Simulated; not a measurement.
# RbVF3: magnetic order and moments, part 2 of 3

Aim, for RbVF3: find which magnetic order is lowest.

DFT PBE, scalar-relativistic, plane waves, PAW.

### Step 4. Relaxation, start: ferromagnetic

File input.yaml:

```yaml
crystal:
  lattice:
    - [4.182, 0.0, 0.0]
    - [0.0, 4.182, 0.0]
    - [0.0, 0.0, 4.182]
  atoms:
    - { symbol: Rb, position: [0.0, 0.0, 0.0] }
    - { symbol: V, position: [0.5, 0.5, 0.5], spin: 2.0 }
    - { symbol: F, position: [0.5, 0.5, 0.0] }
    - { symbol: F, position: [0.0, 0.5, 0.5] }
    - { symbol: F, position: [0.5, 0.0, 0.5] }
basis:
  ecutwfc: 420
kpoints:
  mp_grid: { grid: [8, 8, 8] }
hamiltonian:
  xc: pbe
scf:
  occupations: { method: gaussian, width: 0.02 }
output:
  forces: true
  stress: true
  eigenvalues: true
  populations: true
magnetization:
  spin_polarized: true
relax:
  adjacent_minimum: "off"
  f_tol: 0.01
  max_steps: 60
  cell: { stress_tol: 0.05 }
```

The run is started by

```
$ dft run input.yaml --threads 1 --pin off --max-ram 2560MiB --backend cpu --events-out ev --progress --plain --runs-dir out
```

Log:

```text
Warning: RAYON_NUM_THREADS=1 ignored (pool sized by the plan → 1); use --threads N
Engine: dft, aarch64-unknown-linux-gnu
Pseudopotentials: kind: paw
Pseudopotential: Rb, paw, valence charge 9, recommended cutoff 420 eV (normal), Rb.paw
Pseudopotential: V, paw, valence charge 13, recommended cutoff 420 eV (normal), V.paw
Pseudopotential: F, paw, valence charge 7, recommended cutoff 420 eV (normal), F.paw
Functional definition: PBE
  parameter kappa = 0.804
  parameter beta = 0.06672455060314922
  exchange = pbe_x(kappa = kappa, mu = beta*pi^2/3)
  correlation = pbe_c(beta = beta)
Crystal: 5 atoms, lattice volume = 73.140 Å³
Basis set: ecut = 420 eV, 1365 PW (Γ), exchange–correlation on 60×60×60 points (8 copies of the dense FFT grid, shifted against one another)
Bands: 28, of which v1, the nominal top of the filled ones, is band 22 counted from 1 (21 counted from 0)
Symmetry: 48 space group operations
Space group: Pm-3m (ITA 221), of the structure as read, at distance tolerance 4.2e-5 Å
Magnetic group: BNS 221.92 (UNI 1594), of the structure as read, at distance tolerance 4.2e-5 Å
k-points: 35 of 512
Non-local potential: Rb, projectors of the file, l = 0: 3, l = 1: 2, l = 2: 2
Non-local potential: V, projectors of the file, l = 0: 3, l = 1: 2, l = 2: 3, l = 3: 1
Non-local potential: F, projectors of the file, l = 0: 2, l = 1: 2, l = 2: 1
PAW form: soft (Blöchl's): semilocal exchange-correlation on the pseudo side does not see the compensation charge
PAW one-centre angular grid: Rb, 110 points (default); XC on 64 Gauss nodes
PAW one-centre angular grid: V, 590 points (default); XC on 64 Gauss nodes
PAW one-centre angular grid: F, 110 points (default); XC on 64 Gauss nodes
Initial density: superposition of atomic densities (chi_scale 0.1, normalization cell, long waves kept (reshape's long-wave potential 0.00 eV rms))
Starting moments: Σ|m| = 2 μB on 1 of 5 sites
Initial wavefunctions: pseudopotential atomic-orbital guess
Functional: x = pbe(κ = 0.804, μ = 0.2195149727645171), c = pbe(β = 0.06672455060314922)
SCF iter   1: F=—  HF=-8613.701729 eV  |F-HF|=—  |Δ(HF+E_count)|=         —  Δρ=1.32e-1 (↑1.32e-1 ↓9.16e-2)  dr2=2.94e1  dr2_m=1.22e0  M=2.907 μB ∫|m|=2.921 μB  β_m=0.30  ethr=3.10e-3  ⟨swp⟩=6.4  Hψ=8231  notcnv=0
Mixer restart at iter 1: flushing history
preconditioner: auto → Kerker (q_TF=auto, 2.497 Å⁻¹)  [metal: Δε(μ)=0.000 eV  Ē_g=11.854 eV  σ=0.020 eV  W_gap=0.01  n_scr=18 (ndim 8)  ℏωp=24.9 eV  f_vac=0.000  D(μ)=3.56/eV (n_scr^D=26)]
spin=Collinear: Kerker preconditioning applied to the charge; magnetization (m = ρ↑ − ρ↓) channel mixes plain (no charge-response kernel on spin).
SCF iter   2: F=—  HF=-8610.480543 eV  |F-HF|=—  |Δ(HF+E_count)|=    3.22e0  Δρ=6.68e-2 (↑6.68e-2 ↓2.96e-2)  dr2=5.95e0  dr2_m=6.41e-1  M=3.000 μB ∫|m|=3.015 μB  β_m=0.41  ethr=3.10e-3  ⟨swp⟩=3.0  Hψ=4654  notcnv=0  defer=130
preconditioner: auto → Resta (q_TF=auto, 2.497 Å⁻¹)  ε∞=4.7  [insulator: Δε(μ)=0.268 eV  Ē_g=12.921 eV  σ=0.020 eV  W_gap=1.00  n_scr=18 (ndim 8)  ℏωp=24.9 eV  f_vac=0.000  D(μ)=0.00/eV (n_scr^D=0)  ε∞_Penn≈4.7]
spin=Collinear: Resta preconditioning applied to the charge; magnetization (m = ρ↑ − ρ↓) channel mixes plain (no charge-response kernel on spin).
SCF iter   3: F=—  HF=-8609.728023 eV  |F-HF|=—  |Δ(HF+E_count)|=   7.53e-1  Δρ=2.30e-2 (↑2.30e-2 ↓1.18e-2)  dr2=8.23e-1  dr2_m=7.33e-2  M=3.000 μB ∫|m|=3.027 μB  β_m=0.59  ethr=3.10e-3  ⟨swp⟩=3.0  Hψ=4537  notcnv=0  defer=134
SCF iter   4: F=—  HF=-8609.547094 eV  |F-HF|=—  |Δ(HF+E_count)|=   1.81e-1  Δρ=6.91e-3 (↑6.91e-3 ↓5.90e-3)  dr2=6.79e-2  dr2_m=1.98e-3  M=3.000 μB ∫|m|=3.041 μB  β_m=0.76  ethr=1.91e-3  ⟨swp⟩=3.0  Hψ=3959  notcnv=0  defer=121
SCF iter   5: F=—  HF=-8609.570412 eV  |F-HF|=—  |Δ(HF+E_count)|=         —  Δρ=1.57e-3 (↑1.17e-3 ↓1.57e-3)  dr2=4.51e-3  dr2_m=9.64e-5  M=3.000 μB ∫|m|=3.045 μB  β_m=0.76  ethr=1.58e-4  ⟨swp⟩=3.1  Hψ=4234  notcnv=0  defer=120
Mixer restart at iter 5: flushing history
SCF iter   6: F=—  HF=-8609.571892 eV  |F-HF|=—  |Δ(HF+E_count)|=   1.48e-3  Δρ=8.37e-4 (↑8.37e-4 ↓5.84e-4)  dr2=9.20e-4  dr2_m=6.57e-5  M=3.000 μB ∫|m|=3.046 μB  β_m=0.86  ethr=1.05e-5  ⟨swp⟩=2.0  Hψ=3031  notcnv=0  defer=120
SCF iter   7: F=—  HF=-8609.572432 eV  |F-HF|=—  |Δ(HF+E_count)|=   5.40e-4  Δρ=4.70e-4 (↑4.18e-4 ↓4.70e-4)  dr2=4.07e-4  dr2_m=1.54e-6  M=3.000 μB ∫|m|=3.046 μB  β_m=0.85  ethr=2.14e-6  ⟨swp⟩=2.1  Hψ=3641  notcnv=0  defer=120
SCF iter   8: F=—  HF=-8609.572522 eV  |F-HF|=—  |Δ(HF+E_count)|=   8.97e-5  Δρ=9.36e-5 (↑7.90e-5 ↓9.36e-5)  dr2=1.48e-5  dr2_m=2.99e-7  M=3.000 μB ∫|m|=3.047 μB  β_m=0.89  ethr=9.46e-7  ⟨swp⟩=2.0  Hψ=3342  notcnv=0  defer=120
SCF iter   9: F=—  HF=-8609.571322 eV  |F-HF|=—  |Δ(HF+E_count)|=   1.20e-3  Δρ=5.22e-5 (↑4.25e-5 ↓5.22e-5)  dr2=3.15e-6  dr2_m=5.84e-8  M=3.000 μB ∫|m|=3.047 μB  β_m=0.83  ethr=3.44e-8  ⟨swp⟩=2.0  Hψ=3626  notcnv=0  defer=120
SCF iter  10: F=—  HF=-8609.571323 eV  |F-HF|=—  |Δ(HF+E_count)|=   9.79e-7  Δρ=1.52e-5 (↑1.36e-5 ↓1.52e-5)  dr2=2.42e-7  dr2_m=1.02e-8  M=3.000 μB ∫|m|=3.047 μB  β_m=0.91  ethr=7.34e-9  ⟨swp⟩=2.3  Hψ=3057  notcnv=0  defer=120
SCF iter  11: F=-8609.571323 eV  HF=-8609.571323 eV  |F-HF|=1.58e-9  |Δ(HF+E_count)|=   1.85e-7  Δρ=2.68e-6 (↑2.68e-6 ↓1.57e-6)  dr2=9.98e-9  dr2_m=2.96e-10  M=3.000 μB ∫|m|=3.047 μB  ethr=2.33e-10  ⟨swp⟩=9.3  Hψ=9405  notcnv=0
SCF 1 converged in 11 iterations: F = -8609.571323 eV  dr2 = 9.98e-9
relax step   1: F+E_penalty+E_count = -8609.57132340 eV  Δ(F+E_penalty+E_count) = +0.000e0 eV  max|allowed force component| = 1.241e-28 eV/Å  Δτ_max = 0.0000 Å  P = +2.724 GPa  Ω = 73.140 Å³  (11 SCF iters, dr2 threshold 1.00e-7 eV, accepted)
Crystal: 5 atoms, lattice volume = 74.969 Å³
Basis set: ecut = 420 eV, 1419 PW (Γ), exchange–correlation on 60×60×60 points (8 copies of the dense FFT grid, shifted against one another)
Initial density: handed on by an earlier stage of this run
Starting moments: Σ|m| = 2 μB on 1 of 5 sites; this step starts from the density that it was given
Initial wavefunctions: those handed on with the density
iter 1 solved again at ethr=1.06e-5 eV; its pass at ethr=3.10e-3 eV (dr2=4.57e-3 eV) is discarded
SCF iter   1: F=—  HF=-8609.581068 eV  |F-HF|=—  |Δ(HF+E_count)|=         —  Δρ=1.65e-3 (↑1.65e-3 ↓7.69e-4)  dr2=4.62e-3  dr2_m=3.41e-4  M=3.000 μB ∫|m|=3.049 μB  β_m=0.65  ethr=1.06e-5  ⟨swp⟩=1.1  Hψ=9488  notcnv=0
preconditioner: auto → Resta (q_TF=auto, 2.487 Å⁻¹)  ε∞=5.2  [insulator: Δε(μ)=0.823 eV  Ē_g=10.817 eV  σ=0.020 eV  W_gap=1.00  n_scr=18 (ndim 8)  ℏωp=22.3 eV  f_vac=0.050  D(μ)=0.00/eV (n_scr^D=0)  ε∞_Penn≈5.2]
spin=Collinear: Resta preconditioning applied to the charge; magnetization (m = ρ↑ − ρ↓) channel mixes plain (no charge-response kernel on spin).
SCF iter   2: F=—  HF=-8609.584768 eV  |F-HF|=—  |Δ(HF+E_count)|=   3.70e-3  Δρ=7.43e-4 (↑7.43e-4 ↓4.64e-4)  dr2=7.76e-4  dr2_m=6.94e-5  M=3.000 μB ∫|m|=3.049 μB  β_m=0.55  ethr=1.06e-5  ⟨swp⟩=2.0  Hψ=3839  notcnv=0
SCF iter   3: F=—  HF=-8609.585013 eV  |F-HF|=—  |Δ(HF+E_count)|=   2.46e-4  Δρ=3.45e-4 (↑3.45e-4 ↓2.62e-4)  dr2=2.90e-4  dr2_m=2.01e-5  M=3.000 μB ∫|m|=3.048 μB  β_m=0.76  ethr=1.81e-6  ⟨swp⟩=2.0  Hψ=2311  notcnv=0
SCF iter   4: F=—  HF=-8609.584986 eV  |F-HF|=—  |Δ(HF+E_count)|=   2.74e-5  Δρ=1.74e-4 (↑1.74e-4 ↓1.33e-4)  dr2=4.45e-5  dr2_m=2.14e-6  M=3.000 μB ∫|m|=3.048 μB  β_m=0.75  ethr=6.75e-7  ⟨swp⟩=2.1  Hψ=3079  notcnv=0
SCF iter   5: F=—  HF=-8609.585010 eV  |F-HF|=—  |Δ(HF+E_count)|=   2.45e-5  Δρ=5.07e-5 (↑5.07e-5 ↓3.50e-5)  dr2=3.83e-6  dr2_m=1.35e-7  M=3.000 μB ∫|m|=3.048 μB  β_m=0.80  ethr=1.03e-7  ⟨swp⟩=2.0  Hψ=3018  notcnv=0
SCF iter   6: F=—  HF=-8609.585016 eV  |F-HF|=—  |Δ(HF+E_count)|=   5.88e-6  Δρ=1.48e-5 (↑1.48e-5 ↓1.10e-5)  dr2=4.01e-7  dr2_m=4.38e-8  M=3.000 μB ∫|m|=3.048 μB  β_m=0.90  ethr=8.92e-9  ⟨swp⟩=2.0  Hψ=3271  notcnv=0
SCF iter   7: F=-8609.585017 eV  HF=-8609.585017 eV  |F-HF|=1.21e-8  |Δ(HF+E_count)|=   2.70e-7  Δρ=2.78e-6 (↑2.78e-6 ↓2.40e-6)  dr2=2.65e-8  dr2_m=1.19e-10  M=3.000 μB ∫|m|=3.048 μB  ethr=9.34e-10  ⟨swp⟩=2.8  Hψ=7089  notcnv=0
SCF 2 converged in 7 iterations: F = -8609.585017 eV  dr2 = 2.65e-8
relax step   2: F+E_penalty+E_count = -8609.58501655 eV  Δ(F+E_penalty+E_count) = -1.369e-2 eV  max|allowed force component| = 2.340e-29 eV/Å  Δτ_max = 0.0000 Å  P = +0.687 GPa  Ω = 74.969 Å³  energy of the carried Pulay correction = -5.567e-3 eV  (7 SCF iters, dr2 threshold 5.00e-7 eV, accepted)
Crystal: 5 atoms, lattice volume = 75.606 Å³
iter 1 solved again at ethr=1.37e-6 eV; its pass at ethr=3.10e-3 eV (dr2=5.91e-4 eV) is discarded
SCF iter   1: F=—  HF=-8609.584099 eV  |F-HF|=—  |Δ(HF+E_count)|=         —  Δρ=5.67e-4 (↑5.67e-4 ↓2.72e-4)  dr2=5.64e-4  dr2_m=4.00e-5  M=3.000 μB ∫|m|=3.049 μB  β_m=0.65  ethr=1.37e-6  ⟨swp⟩=2.1  Hψ=9302  notcnv=0
preconditioner: auto → Resta (q_TF=auto, 2.483 Å⁻¹)  ε∞=5.2  [insulator: Δε(μ)=0.819 eV  Ē_g=10.776 eV  σ=0.020 eV  W_gap=1.00  n_scr=18 (ndim 8)  ℏωp=22.2 eV  f_vac=0.051  D(μ)=0.00/eV (n_scr^D=0)  ε∞_Penn≈5.2]
spin=Collinear: Resta preconditioning applied to the charge; magnetization (m = ρ↑ − ρ↓) channel mixes plain (no charge-response kernel on spin).
SCF iter   2: F=—  HF=-8609.584501 eV  |F-HF|=—  |Δ(HF+E_count)|=   4.02e-4  Δρ=2.62e-4 (↑2.62e-4 ↓1.62e-4)  dr2=9.12e-5  dr2_m=8.31e-6  M=3.000 μB ∫|m|=3.049 μB  β_m=0.54  ethr=1.31e-6  ⟨swp⟩=2.0  Hψ=3662  notcnv=0
SCF iter   3: F=—  HF=-8609.584520 eV  |F-HF|=—  |Δ(HF+E_count)|=   1.96e-5  Δρ=1.23e-4 (↑1.23e-4 ↓9.11e-5)  dr2=3.66e-5  dr2_m=2.48e-6  M=3.000 μB ∫|m|=3.049 μB  β_m=0.77  ethr=2.12e-7  ⟨swp⟩=1.5  Hψ=2065  notcnv=0
SCF iter   4: F=—  HF=-8609.584518 eV  |F-HF|=—  |Δ(HF+E_count)|=   2.56e-6  Δρ=5.98e-5 (↑5.98e-5 ↓4.84e-5)  dr2=5.56e-6  dr2_m=2.21e-7  M=3.000 μB ∫|m|=3.049 μB  β_m=0.75  ethr=8.50e-8  ⟨swp⟩=2.3  Hψ=3034  notcnv=0
SCF iter   5: F=—  HF=-8609.584520 eV  |F-HF|=—  |Δ(HF+E_count)|=   2.42e-6  Δρ=1.76e-5 (↑1.76e-5 ↓1.15e-5)  dr2=4.65e-7  dr2_m=1.82e-8  M=3.000 μB ∫|m|=3.049 μB  β_m=0.82  ethr=1.29e-8  ⟨swp⟩=2.0  Hψ=2971  notcnv=0
SCF iter   6: F=-8609.584521 eV  HF=-8609.584521 eV  |F-HF|=2.14e-8  |Δ(HF+E_count)|=   7.31e-7  Δρ=4.93e-6 (↑4.93e-6 ↓3.81e-6)  dr2=4.49e-8  dr2_m=4.92e-9  M=3.000 μB ∫|m|=3.049 μB  ethr=1.08e-9  ⟨swp⟩=2.0  Hψ=6695  notcnv=0
SCF 3 converged in 6 iterations: F = -8609.584521 eV  dr2 = 4.49e-8
relax step   3: F+E_penalty+E_count = -8609.58452103 eV  Δ(F+E_penalty+E_count) = +4.955e-4 eV  max|allowed force component| = 1.137e-29 eV/Å  Δτ_max = 0.0000 Å  P = +0.027 GPa  Ω = 75.606 Å³  energy of the carried Pulay correction = -7.477e-3 eV  (6 SCF iters, dr2 threshold 5.00e-7 eV, accepted)
[... 15 lines left out ...]
relax step   4: F+E_penalty+E_count = -8609.59408439 eV  Δ(F+E_penalty+E_count) = -9.563e-3 eV  max|allowed force component| = 2.664e-29 eV/Å  Δτ_max = 0.0000 Å  P = +0.282 GPa  Ω = 75.606 Å³  stress off target by 2.82e-1 GPa  SCF on the basis re-selected at this cell (its energy is not comparable with the rows above)  (10 SCF iters)
[... 13 lines left out ...]
relax step   5: F+E_penalty+E_count = -8609.59351870 eV  Δ(F+E_penalty+E_count) = +5.657e-4 eV  max|allowed force component| = 1.474e-29 eV/Å  Δτ_max = 0.0000 Å  P = +0.026 GPa  Ω = 75.882 Å³  energy of the carried Pulay correction = -8.295e-4 eV  (6 SCF iters, dr2 threshold 1.98e-7 eV, accepted)
iter 1 solved again at ethr=1.82e-7 eV; its pass at ethr=3.10e-3 eV (dr2=7.83e-5 eV) is discarded
SCF iter   1: F=—  HF=-8609.594089 eV  |F-HF|=—  |Δ(HF+E_count)|=         —  Δρ=4.17e-5 (↑4.17e-5 ↓2.87e-5)  dr2=1.41e-7  dr2_m=9.48e-8  M=3.000 μB ∫|m|=3.049 μB  β_m=0.65  ethr=1.82e-7  ⟨swp⟩=3.9  Hψ=14267  notcnv=0
preconditioner: auto → Resta (q_TF=auto, 2.482 Å⁻¹)  ε∞=5.2  [insulator: Δε(μ)=0.818 eV  Ē_g=10.758 eV  σ=0.020 eV  W_gap=1.00  n_scr=18 (ndim 8)  ℏωp=22.1 eV  f_vac=0.050  D(μ)=0.00/eV (n_scr^D=0)  ε∞_Penn≈5.2]
spin=Collinear: Resta preconditioning applied to the charge; magnetization (m = ρ↑ − ρ↓) channel mixes plain (no charge-response kernel on spin).
SCF iter   2: F=—  HF=-8609.594157 eV  |F-HF|=—  |Δ(HF+E_count)|=   6.82e-5  Δρ=1.47e-5 (↑1.47e-5 ↓1.03e-5)  dr2=3.68e-8  dr2_m=1.16e-8  M=3.000 μB ∫|m|=3.049 μB  β_m=0.58  ethr=3.28e-10  ⟨swp⟩=2.2  Hψ=3461  notcnv=0
SCF iter   3: F=—  HF=-8609.594166 eV  |F-HF|=—  |Δ(HF+E_count)|=   9.26e-6  Δρ=4.10e-6 (↑4.10e-6 ↓2.92e-6)  dr2=3.38e-9  dr2_m=7.67e-10  M=3.000 μB ∫|m|=3.049 μB  β_m=0.58  ethr=8.55e-11  ⟨swp⟩=2.0  Hψ=2868  notcnv=0
SCF iter   4: F=—  HF=-8609.594180 eV  |F-HF|=—  |Δ(HF+E_count)|=   1.39e-5  Δρ=4.93e-7 (↑4.93e-7 ↓4.59e-7)  dr2=6.56e-10  dr2_m=1.06e-11  M=3.000 μB ∫|m|=3.049 μB  β_m=0.79  ethr=7.86e-12  ⟨swp⟩=2.0  Hψ=3325  notcnv=0
SCF iter   5: F=—  HF=-8609.594180 eV  |F-HF|=—  |Δ(HF+E_count)|=   2.04e-9  Δρ=2.20e-7 (↑2.20e-7 ↓1.79e-7)  dr2=1.07e-10  dr2_m=5.45e-12  M=3.000 μB ∫|m|=3.049 μB  β_m=0.83  ethr=1.53e-12  ⟨swp⟩=2.0  Hψ=3128  notcnv=0
SCF iter   6: F=—  HF=-8609.594180 eV  |F-HF|=—  |Δ(HF+E_count)|=  1.27e-11  Δρ=1.88e-7 (↑1.88e-7 ↓1.85e-7)  dr2=6.21e-11  dr2_m=2.72e-12  M=3.000 μB ∫|m|=3.049 μB  β_m=0.92  ethr=1.00e-12  ⟨swp⟩=1.4  Hψ=2030  notcnv=0
SCF iter   7: F=-8609.594180 eV  HF=-8609.594180 eV  |F-HF|=5.46e-12  |Δ(HF+E_count)|=  9.09e-11  Δρ=7.32e-8 (↑6.10e-8 ↓7.32e-8)  dr2=9.96e-12  dr2_m=3.45e-13  M=3.000 μB ∫|m|=3.049 μB  ethr=1.00e-12  ⟨swp⟩=3.0  Hψ=5186  notcnv=0
SCF 6 converged in 7 iterations: F = -8609.594180 eV  dr2 = 9.96e-12
relax step   6: F+E_penalty+E_count = -8609.59417999 eV  Δ(F+E_penalty+E_count) = -6.613e-4 eV  max|allowed force component| = 1.416e-29 eV/Å  Δτ_max = 0.0000 Å  P = +0.036 GPa  Ω = 75.882 Å³  stress off target by 3.57e-2 GPa  SCF on the basis re-selected at this cell (its energy is not comparable with the rows above)  (7 SCF iters)
basis re-selected at this cell: Δ(F+E_penalty+E_count) = -6.613e-4 eV, ΔP = +0.009 GPa vs the last step (what re-selecting the basis moved, of the pressure what is left beyond the Pulay correction that the steps carried, after the strain that the cell walked since its last selection, with what the two solves' SCF thresholds leave and, on support functions, any second-order correction that the steps lacked; it is no measure of the basis error at this ecutwfc). This SCF's stress stands 3.57e-2 GPa from its target on what of the cell is left free (relax.cell.stress_tol is 5.00e-2 GPa) and its largest allowed force component is 1.42e-29 eV/Å (relax.f_tol is 1.00e-2 eV/Å): within both
SCF converged after 7 iterations
Magnetization: 3.0000 μB (23.0000 up, 20.0000 down)
Absolute magnetization: 3.0514 μB (∫|ρ↑−ρ↓|, with the PAW one-centre terms)
Spin contamination: 0.0040 ħ² per cell (⟨S²⟩ above its minimum at these occupations)
Per-site moments (μB) at R_I (Å): [(0.004467266811100865, 1.2348691921096955), (2.2598137481553007, 0.8731843796191191), (0.027812784983915068, 0.8731843796191191), (0.02781278498391486, 0.8731843796191191), (0.02781278498391538, 0.8731843796191191)]
Free energy (F): -8609.594180 eV
Harris-Foulkes:  -8609.594180 eV  (|F-HF|=5.46e-12)
Internal energy: -8609.594180 eV  (E = F + TS)
E sigma→0 (E₀):  -8609.594180 eV
Fermi energy:    9.205640 eV
--- Per-component energies (eV) ---
  E_band       = -377.737104
  E_kinetic    = 1147.674632
  E_local      = -3739.837919  (includes V_loc(G=0)·N_el)
  E_nonlocal   = 356.055287
  E_hartree    = 1453.029432
  E_xc         = -499.611350
  E_vxc        = -607.805645  (∫ρ·V_xc dr)
  E_paw        = -4337.384228  (= ΣΔE_a)
  E_vpaw       = -439.888699  (= ΣTr[D̂ρ^β])
  E_aug_tail   = 0.006376  (compensation charges beyond the density's cutoff)
  E_ewald      = -2989.526409
  E_smearing   = -0.000000  (= −TS)
  E_closure    = 0.000000  (closes the sum)
  Σ components = -8609.594180   (vs F -8609.594180, Δ=0.00e0)
--- Forces (eV/Å), atoms counted from 1 ---
  atom   1  Rb     0.00000000    -0.00000000    -0.00000000
  atom   2  V      0.00000000     0.00000000    -0.00000000
  atom   3  F      0.00000000     0.00000000     0.00000000
  atom   4  F     -0.00000000    -0.00000000     0.00000000
  atom   5  F      0.00000000     0.00000000    -0.00000000
  max |Σ_I F_I| component: 4.44e-29 eV/Å
--- Stress (GPa, compression-positive) ---
        0.035689      -0.000000      -0.000000
       -0.000000       0.035689      -0.000000
       -0.000000      -0.000000       0.035689
  P = ⅓ Tr σ = 0.0357 GPa (0.357 kbar)
--- Band table (eV; the first three rows and the last of 70) ---
  k-point 0 ↑: bands = ["-56.3898", "-30.3109", "-30.3109", "-30.3109", "-19.0757", "-16.5234", "-16.2481", "-16.2481", "-3.1771", "-3.1771", "-3.1771", "1.4394", "1.4394", "1.4394", "2.5791", "2.5791", "2.5791", "2.8485", "2.8485", "2.8485", "7.7780", "7.7780", "7.7780", "9.6143", "9.6143", "9.9909", "12.9845", "12.9845"]
  k-point 1 ↑: bands = ["-56.3898", "-30.3139", "-30.3109", "-30.3109", "-19.0680", "-16.5151", "-16.2475", "-16.2451", "-3.1802", "-3.1644", "-3.1644", "1.3463", "1.4411", "1.4411", "2.5374", "2.5374", "2.5529", "2.6951", "2.8134", "2.8134", "7.7856", "7.8691", "7.8691", "9.6206", "9.7664", "10.2731", "13.1010", "13.1703"]
  k-point 2 ↑: bands = ["-56.3897", "-30.3212", "-30.3107", "-30.3107", "-19.0494", "-16.5016", "-16.2459", "-16.2310", "-3.1873", "-3.1334", "-3.1334", "1.1160", "1.4433", "1.4433", "2.3761", "2.4369", "2.4369", "2.4895", "2.7354", "2.7354", "7.8041", "8.0861", "8.0861", "9.6347", "10.0500", "11.0562", "13.3968", "13.6162"]
  k-point 34 ↓: bands = ["-53.7559", "-27.7425", "-27.7425", "-27.7425", "-18.9741", "-16.1458", "-16.1458", "-16.1458", "-3.4653", "-3.4653", "-3.4653", "0.2833", "1.2667", "1.2667", "2.0048", "2.0048", "2.0048", "3.1422", "3.1422", "3.1422", "11.7945", "11.7945", "11.7945", "12.7627", "12.7627", "13.3613", "13.3613", "13.3613"]
--- Relaxed structure (4 steps of the walk, 4 accepted, 2 SCFs on fresh bases) ---
  F+E_penalty+E_count = -8609.59417999 eV   max|allowed force component| = 1.416e-29 eV/Å   (the final SCF, on the basis selected at the relaxed cell)
  cell:  # Å, volume = 75.8815 Å³
    - [4.233621234516941, -1.2037062152420222e-34, -1.4444474582904269e-34]
    - [-3.7716128077583376e-34, 4.233621234516941, -8.024708101613482e-36]
    - [-1.4444474582904269e-34, -8.024708101613482e-36, 4.233621234516941]
  atoms:
    - { symbol: Rb, position: [1.8289215475446715e-37, 1.0134024309308807e-36, -1.1992928173937538e-38] }
    - { symbol: V, position: [0.5, 0.5, 0.5] }
    - { symbol: F, position: [0.5, 0.5, -1.1992928194881278e-38] }
    - { symbol: F, position: [-5.696640882201888e-38, 0.5, 0.5] }
    - { symbol: F, position: [0.5, -3.6578430939305424e-37, 0.5] }
--- Löwdin populations: 5 sites ---
  site symbol       q [e]    m [muB]
     0     Rb      8.1492     0.0040
     1      V     11.8513     2.9148
     2      F      7.6195     0.0215
     3      F      7.6195     0.0215
     4      F      7.6195     0.0215
  spilling = 0.003282 (of n_electrons = 43.000000)
```

Wall time 44 s (1 thread of Arm Neoverse V2, shared host); peak memory 0.43 GiB.

Step by step:

| step | energy from step 1 (eV/cell) | largest force component (eV/Å) | pressure (GPa) | volume (Å³) |
| --- | --- | --- | --- | --- |
| 1 | 0.0000 | 0.0000 | 2.72 | 73.14 |
| 2 | -0.0137 | 0.0000 | 0.69 | 74.97 |
| 3 | -0.0132 | 0.0000 | 0.03 | 75.61 |
| 4 | -0.0228 | 0.0000 | 0.28 | 75.61 |
| 5 | -0.0222 | 0.0000 | 0.03 | 75.88 |
| 6 | -0.0229 | 0.0000 | 0.04 | 75.88 |

Step 1 is the start. Steps 4, 6 each repeat the geometry before them on a plane-wave basis chosen anew, so the energy can jump there without any move.

|  | before | after | change |
| --- | --- | --- | --- |
| a (Å) | 4.182 | 4.234 | +1.2 % |
| b (Å) | 4.182 | 4.234 | +1.2 % |
| c (Å) | 4.182 | 4.234 | +1.2 % |
| volume (Å³/atom) | 14.63 | 15.18 | +3.7 % |
| shortest distance (Å) | 2.091 | 2.117 | +1.2 % |
| space group (0.01 Å) | Pm-3m | Pm-3m | same |

The run keeps the 48 symmetry operations of the start, so it could not have lowered the symmetry.

Result: -1721.9188 eV/atom at zero smearing, volume 15.18 Å³/atom and a gap of 0.82 eV on the mesh. Site moments in spheres: V +2.26 μB; cell moment 3.00 μB.

(Part 2 of 3 ends here.)
